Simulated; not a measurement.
# C5H8O2: a spread of methods and bases, part 2 of 2

Gaussian basis; the settings change from run to run. The steps go on from the part before.

**6. wPBEh/aug-cc-pVDZ**

Options: atoms shaken by 0.08 Å.

Contents of in.yaml:

```yaml
crystal:
  periodic: [false, false, false]
  atoms:
    - {symbol: C, position_ang: [-1.134491, 0.385602, 2.102468]}
    - {symbol: C, position_ang: [-0.297876, -0.228023, 1.121465]}
    - {symbol: C, position_ang: [0.325672, 0.451179, 0.012422]}
    - {symbol: O, position_ang: [0.139872, 1.639934, -0.138962]}
    - {symbol: C, position_ang: [1.233741, -0.444267, -0.983414]}
    - {symbol: C, position_ang: [0.417381, -0.336113, -2.359321]}
    - {symbol: O, position_ang: [0.263407, -1.320099, -3.052426]}
    - {symbol: H, position_ang: [-1.874943, 1.038375, 1.442055]}
    - {symbol: H, position_ang: [-1.476809, 0.050937, 2.865091]}
    - {symbol: H, position_ang: [-0.548384, 1.240880, 2.313236]}
    - {symbol: H, position_ang: [-0.787025, -1.012653, 0.564610]}
    - {symbol: H, position_ang: [0.446006, -0.847167, 1.459672]}
    - {symbol: H, position_ang: [1.382410, -1.406011, -0.805358]}
    - {symbol: H, position_ang: [2.141656, 0.226833, -1.115553]}
    - {symbol: H, position_ang: [0.255055, 0.683558, -2.829929]}
basis:
  gaussian: {orbitals: aug-cc-pVDZ}
hamiltonian: {xc: {name: wPBEh}}
output: {forces: true}
```

Started as:

```
dft run in.yaml --threads 4 --pin off --events-out ev --progress --plain --max-ram 11315MiB
```

What it wrote (excerpt; [...] marks lines left out):

```text
Functional definition: wPBEh
  name "wPBEh"
  cite "Heyd, Scuseria & Ernzerhof, J. Chem. Phys. 118, 8207 (2003) doi:10.1063/1.1564060"
  cite "Krukau, Vydrov, Izmaylov & Scuseria, J. Chem. Phys. 125, 224106 (2006) doi:10.1063/1.2404663"
  cite "Heyd & Scuseria, J. Chem. Phys. 120, 7274 (2004) doi:10.1063/1.1668634"
  cite "Ernzerhof & Perdew, J. Chem. Phys. 109, 3313 (1998) doi:10.1063/1.476928"
  cite "Perdew, Burke & Ernzerhof, Phys. Rev. Lett. 77, 3865 (1996) doi:10.1103/PhysRevLett.77.3865"
  parent pbe
[...]
2026 factors; their error is unknown
290 factors; integrals over basis functions are off by at most 2.8e-7 eV
[...]
mean field -9397.70262546 eV, -345.3592014942 hartree, gradient 9.0e-6 eV, S^2 0.000000; 0 other end points of the search recorded, 0 dependent functions left out
[...]
Atom 5 at     0.417381    -0.336113    -2.359321 Å, force     2.358878    -0.537230    -0.439422 eV/Å
Atom 6 at     0.263407    -1.320099    -3.052426 Å, force    -0.513580     0.406170     0.633771 eV/Å
Atom 7 at    -1.874943     1.038375     1.442055 Å, force     0.428209    -1.615013     1.570815 eV/Å
Atom 8 at    -1.476809     0.050937     2.865091 Å, force    -4.490448    -5.297599     9.537424 eV/Å
Atom 9 at    -0.548384     1.240880     2.313236 Å, force     0.902062     1.463399     1.392009 eV/Å
Atom 10 at    -0.787025    -1.012653     0.564610 Å, force    -1.054142    -0.943121    -0.536049 eV/Å
Atom 11 at     0.446006    -0.847167     1.459672 Å, force     2.524773    -1.714642     1.786955 eV/Å
Atom 12 at     1.382410    -1.406011    -0.805358 Å, force     0.820104    -4.590321     1.297466 eV/Å
Atom 13 at     2.141656     0.226833    -1.115553 Å, force    -0.710072    -1.058658     0.025512 eV/Å
Atom 14 at     0.255055     0.683558    -2.829929 Å, force    -0.300247    -0.420103     0.918251 eV/Å
Dipole moment:     0.173729    -0.163539     0.496355 e Å
```

Wall time 7.5 s (4 threads of Arm Neoverse V2, shared host); peak memory 0.94 GiB.

Largest force 14.410 eV/Å, dipole 2.65 D.

**7. HSE06/aug-pcseg-2**

Options: unrestricted orbitals, a point charge of -1.00 e beside it, D3(BJ) with three-body dispersion.

Contents of in.yaml:

```yaml
crystal:
  periodic: [false, false, false]
  atoms:
    - {symbol: C, position_ang: [-1.162779, 0.509985, 1.958044]}
    - {symbol: C, position_ang: [-0.311012, -0.332691, 1.034976]}
    - {symbol: C, position_ang: [0.318858, 0.441515, -0.089595]}
    - {symbol: O, position_ang: [0.169774, 1.627541, -0.241613]}
    - {symbol: C, position_ang: [1.143382, -0.360501, -1.083387]}
    - {symbol: C, position_ang: [0.482779, -0.312101, -2.439503]}
    - {symbol: O, position_ang: [0.211981, -1.285316, -3.083582]}
    - {symbol: H, position_ang: [-1.979518, 0.982958, 1.411051]}
    - {symbol: H, position_ang: [-1.589268, -0.101557, 2.754773]}
    - {symbol: H, position_ang: [-0.573419, 1.307674, 2.412331]}
    - {symbol: H, position_ang: [-0.885725, -1.150116, 0.579715]}
    - {symbol: H, position_ang: [0.501115, -0.834834, 1.576486]}
    - {symbol: H, position_ang: [1.291490, -1.398398, -0.786612]}
    - {symbol: H, position_ang: [2.110743, 0.145380, -1.174125]}
    - {symbol: H, position_ang: [0.249801, 0.709661, -2.799560]}
basis:
  gaussian: {orbitals: aug-pcseg-2, point_charges: [{charge: -1.00, position_ang: [5.271, 0.457, 0.294]}]}
magnetization: {spin_polarized: true, initial_magnetization: 0}
hamiltonian: {xc: {name: HSE06}, dispersion: d3bjatm}
```

Same command.

What it wrote (excerpt; [...] marks lines left out):

```text
Functional definition: HSE06
  name "HSE06"
  cite "Heyd, Scuseria & Ernzerhof, J. Chem. Phys. 118, 8207 (2003) doi:10.1063/1.1564060"
  cite "Krukau, Vydrov, Izmaylov & Scuseria, J. Chem. Phys. 125, 224106 (2006) doi:10.1063/1.2404663"
  cite "Heyd & Scuseria, J. Chem. Phys. 120, 7274 (2004) doi:10.1063/1.1668634"
  cite "Ernzerhof & Perdew, J. Chem. Phys. 109, 3313 (1998) doi:10.1063/1.476928"
  cite "Perdew, Burke & Ernzerhof, Phys. Rev. Lett. 77, 3865 (1996) doi:10.1103/PhysRevLett.77.3865"
  parent pbe
[...]
  # The whole range is PBE's own exchange, as in plane waves. The composition of these papers is wPBEh.
[...]
1894 factors; their error is unknown
219 factors; integrals over basis functions are off by at most 1.5e-6 eV
[...]
mean field -9401.88213005 eV, -345.5127954548 hartree, gradient 2.1e-5 eV, S^2 0.000000; 0 other end points of the search recorded, 0 dependent functions left out
reference -9401.88220610 eV, -345.5127982497 hartree; 27, 27 occupied and 479, 479 virtual orbitals, 1894 factors
Total energy: -9402.08256743 eV, -345.5201613927 hartree
```

Run time: 35 s. Hardware: 4 threads of Arm Neoverse V2, shared host; peak memory 3.4 GiB.

⟨S²⟩ 0.000.

**8. PBE0/STO-3G**

This run has finite nuclei.

Changes to in.yaml since step 7:

```diff
@@ -19,4 +19,4 @@
 basis:
-  gaussian: {orbitals: aug-pcseg-2, point_charges: [{charge: -1.00, position_ang: [5.271, 0.457, 0.294]}]}
-magnetization: {spin_polarized: true, initial_magnetization: 0}
-hamiltonian: {xc: {name: HSE06}, dispersion: d3bjatm}
+  gaussian: {orbitals: STO-3G, nuclear_model: gaussian}
+hamiltonian: {xc: {name: PBE0}}
+output: {forces: true}
```

Launched as before.

What it wrote (excerpt; [...] marks lines left out):

```text
Functional definition: PBE0
  name "PBE0"
  cite "Adamo & Barone, J. Chem. Phys. 110, 6158 (1999) doi:10.1063/1.478522"
  cite "Perdew, Burke & Ernzerhof, Phys. Rev. Lett. 77, 3865 (1996) doi:10.1103/PhysRevLett.77.3865"
  parent pbe
[...]
614 factors; integrals over basis functions are off by at most 4.6e-5 eV
[...]
mean field -9277.86988886 eV, -340.9554296495 hartree, gradient 6.0e-5 eV, S^2 0.000000; 0 other end points of the search recorded, 0 dependent functions left out
[...]
reference -9277.86990800 eV, -340.9554303530 hartree; 27, 27 occupied and 16, 16 virtual orbitals, 614 factors
Total energy: -9277.86990800 eV, -340.9554303530 hartree
Atom 0 at    -1.162779     0.509985     1.958044 Å, force    -0.379105     0.374280     0.401582 eV/Å
Atom 1 at    -0.311012    -0.332691     1.034976 Å, force     0.029275    -1.645377     0.483792 eV/Å
[...]
Atom 5 at     0.482779    -0.312101    -2.439503 Å, force     0.458022     2.952088     1.152821 eV/Å
Atom 6 at     0.211981    -1.285316    -3.083582 Å, force    -1.152038    -4.036623    -2.727938 eV/Å
Atom 7 at    -1.979518     0.982958     1.411051 Å, force    -0.215907     0.070735    -0.163953 eV/Å
Atom 8 at    -1.589268    -0.101557     2.754773 Å, force    -0.102024    -0.132520     0.187786 eV/Å
Atom 9 at    -0.573419     1.307674     2.412331 Å, force     0.191559     0.161592     0.123491 eV/Å
Atom 10 at    -0.885725    -1.150116     0.579715 Å, force    -0.289123    -0.103066     0.011736 eV/Å
Atom 11 at     0.501115    -0.834834     1.576486 Å, force     0.111751    -0.022970     0.290613 eV/Å
Atom 12 at     1.291490    -1.398398    -0.786612 Å, force     0.091363    -0.269649     0.182889 eV/Å
Atom 13 at     2.110743     0.145380    -1.174125 Å, force     0.369533    -0.027927    -0.003947 eV/Å
Atom 14 at     0.249801     0.709661    -2.799560 Å, force    -0.012213     0.768380     0.025563 eV/Å
Dipole moment:     0.110832    -0.101803     0.273803 e Å
```

Run time: 0.8 s. Hardware: 4 threads of Arm Neoverse V2, shared host.

Largest force 5.006 eV/Å, dipole 1.50 D.

**9. r2SCAN/def2-TZVPD**

This run has density fitting with cc-pVTZ-jkfit, D3(BJ) with three-body dispersion, the search for lower states set to light.

Changes to in.yaml since step 8:

```diff
@@ -19,4 +19,4 @@
 basis:
-  gaussian: {orbitals: STO-3G, nuclear_model: gaussian}
-hamiltonian: {xc: {name: PBE0}}
-output: {forces: true}
+  gaussian: {orbitals: def2-TZVPD, fitting: {mean_field: cc-pVTZ-jkfit}}
+hamiltonian: {xc: {name: r2SCAN}, dispersion: d3bjatm}
+scf: {lower_state_search: light}
```

Same command.

What it wrote:

```text
Functional definition: r2SCAN
  name "r2SCAN"
  cite "Furness, Kaplan, Ning, Perdew & Sun, J. Phys. Chem. Lett. 11, 8208 (2020) doi:10.1021/acs.jpclett.0c02405"
  cite "Furness, Kaplan, Ning, Perdew & Sun, J. Phys. Chem. Lett. 11, 9248 (2020) doi:10.1021/acs.jpclett.0c03077"
  parent r2scan
  parameter k0 = 0.174
  parameter k1 = 0.065
  parameter a1 = 4.9479
  exchange = r2scan_x(k0 = k0, k1 = k1, a1 = a1)
  correlation = r2scan_c
793 factors; integrals over basis functions are off by at most 7.1e-1 eV
mean field evaluation 1: about -9393.3314 eV, gradient 8.4e1 eV
mean field evaluation 2: about -9378.7849 eV, gradient 1.2e2 eV
mean field evaluation 4: about -9407.5988 eV, gradient 7.7e0 eV
mean field evaluation 8: about -9407.7372 eV, gradient 3.1e-1 eV
mean field evaluation 16: about -9407.7374 eV, gradient 1.7e-4 eV
mean field -9407.73735124 eV, -345.7279708647 hartree, gradient 3.9e-5 eV, S^2 0.000000; 0 other end points of the search recorded, 0 dependent functions left out
reference -9407.73737223 eV, -345.7279716359 hartree; 27, 27 occupied and 310, 310 virtual orbitals, 793 factors
Total energy: -9407.82957114 eV, -345.7313598836 hartree
```

Wall time 7 s (4 threads of Arm Neoverse V2, shared host); peak memory 0.68 GiB.

**10. PBEsol/def2-mTZVPP**

Set apart from the defaults: a grid of angular degree 11, D3(BJ) dispersion.

Changes to in.yaml since step 9:

```diff
@@ -19,4 +19,3 @@
 basis:
-  gaussian: {orbitals: def2-TZVPD, fitting: {mean_field: cc-pVTZ-jkfit}}
-hamiltonian: {xc: {name: r2SCAN}, dispersion: d3bjatm}
-scf: {lower_state_search: light}
+  gaussian: {orbitals: def2-mTZVPP, final_grid: {core_spheres: 5, valence_spheres: 4, degree: 11}}
+hamiltonian: {xc: {name: PBEsol}, dispersion: d3bj}
```

Launched as before.

What it wrote:

```text
Functional definition: PBEsol
  name "PBEsol"
  cite "Perdew et al., Phys. Rev. Lett. 100, 136406 (2008) doi:10.1103/PhysRevLett.100.136406"
  cite "Perdew, Burke & Ernzerhof, Phys. Rev. Lett. 77, 3865 (1996) doi:10.1103/PhysRevLett.77.3865"
  parent pbesol
  exchange = pbesol_x
  correlation = pbesol_c
1686 factors; their error is unknown
mean field evaluation 1: about -9348.6959 eV, gradient 8.7e1 eV
mean field evaluation 2: about -9324.3198 eV, gradient 1.4e2 eV
mean field evaluation 4: about -9364.4191 eV, gradient 1.1e1 eV
mean field evaluation 8: about -9364.7219 eV, gradient 1.2e0 eV
mean field evaluation 16: about -9364.6892 eV, gradient 3.4e-3 eV
mean field -9364.68923308 eV, -344.1459817014 hartree, gradient 4.0e-5 eV, S^2 0.000000; 0 other end points of the search recorded, 0 dependent functions left out
reference -9364.68925843 eV, -344.1459826328 hartree; 27, 27 occupied and 156, 156 virtual orbitals, 1686 factors
Total energy: -9364.81085665 eV, -344.1504512853 hartree
```

Wall time 0.95 s (4 threads of Arm Neoverse V2, shared host).

**11. All runs side by side**

| level | charge | multiplicity | geometry | functions | energy (eV) | time |
| --- | --- | --- | --- | --- | --- | --- |
| wB97M-V/6-31G | 0 | 3 | relaxed | 79 | -9398.562 | 12 s |
| r2SCAN/cc-pVDZ | 0 | 1 | relaxed | 138 | -9404.596 | 3.3 s |
| B3LYP5/def2-TZVPP | 0 | 1 | relaxed | 329 | -9407.803 | 7.5 s |
| BLYP/x2c-TZVPPall | 0 | 1 | shaken | 329 | -9412.767 | 4.8 s |
| wPBEh/aug-cc-pVDZ | 0 | 1 | shaken | 233 | -9397.703 | 7.5 s |
| HSE06/aug-pcseg-2 | 0 | 1 | relaxed, point charge | 506 | -9402.083 | 35 s |
| PBE0/STO-3G | 0 | 1 | relaxed | 43 | -9277.870 | 0.8 s |
| r2SCAN/def2-TZVPD | 0 | 1 | relaxed | 337 | -9407.830 | 7 s |
| PBEsol/def2-mTZVPP | 0 | 1 | relaxed | 183 | -9364.811 | 0.95 s |

**12. Results**

What follows sums up all 2 parts.

| quantity | value |
| --- | --- |
| runs | 9 |
| quickest | PBE0/STO-3G, 0.8 s |
| slowest | HSE06/aug-pcseg-2, 35 s |
| spread of total energies, same state and geometry | 130.0 eV |
| dipole, same state and geometry | 1.50 to 2.58 D |

Run time spans a factor of 43, from PBE0/STO-3G to HSE06/aug-pcseg-2. The jobs differ in tasks and options as well as level. Total energies at one charge and spin differ by 130 eV between levels, so only differences within one level mean anything. At the PBE0-D4/def2-TZVP geometry and in the same state, the sound runs without point charges leave forces up to 5.01 eV/Å (PBE0/STO-3G), against 14.4 eV/Å where the atoms were moved.
